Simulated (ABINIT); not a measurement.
Here is an ABINIT 10.8.3 (patched build) calculation.

run.abi

```
# Pseudopotentials
pp_dirpath "./"
pseudos "Pb.upf, Cd.upf, S.upf"

# Structure
acell 3*1.0 Angstrom
rprim
     4.0915810000     0.0000000000     0.0000000000
     0.0000000000     4.0915810000     0.0000000000
     0.0000000000     0.0000000000     5.7944270000
ntypat 3
znucl 82 48 16
natom 4
typat 1 2 3 3
xred
     0.4974210000     0.4964920000     0.5054200000
    -0.0024450000     0.0025560000     0.0043090000
     0.4941980000     0.5034400000    -0.0023100000
     0.0032020000    -0.0074120000     0.4994890000
chkprim 0
chksymtnons 0
tolsym 1.0e-6

# Plane-wave basis
ecut 51.0

# k points
kptopt 1
ngkpt 7 7 5
nshiftk 1
shiftk 0.0 0.0 0.0

# Exchange and correlation
ixc -116133

# Bands and occupations
nband 28
occopt 3
tsmear 0.05 eV

# SCF cycle
nstep 100
tolvrs 1.0e-10

# Output
iomode 3
prtwf 0
prteig 0
prtebands 0
enunit 1
prtden 1
prtvha 1
prtvclmb 1
prtpot 1
prtelf 1
```

Potentials or basis: PseudoDojo NC SR PBEsol v0.4.1 standard.

Run with:

```bash
$ mpirun --bind-to none -np 4 abinit run.abi > log 2>&1
```

Problem. What does it give for the largest force?

Solution. 0.092 eV/Å.

Problem. Estimate the band gap on the k mesh.

Solution. None (metal or under the smearing width).

Forces on the atoms (eV/Å):
```
Pb   0.032 -0.009 -0.085
Cd   0.006 -0.007  0.024
S    0.016 -0.030  0.074
S   -0.054  0.046 -0.012
```

The run has no spin-orbit coupling, so splittings on Pb are missing.

Timing: the PBEsol single point behind this (4 atoms in its input) took 9 min of wall time on 4 MPI ranks of AMD EPYC 7R43 (Zen 3). The host was shared, so the time is rough.
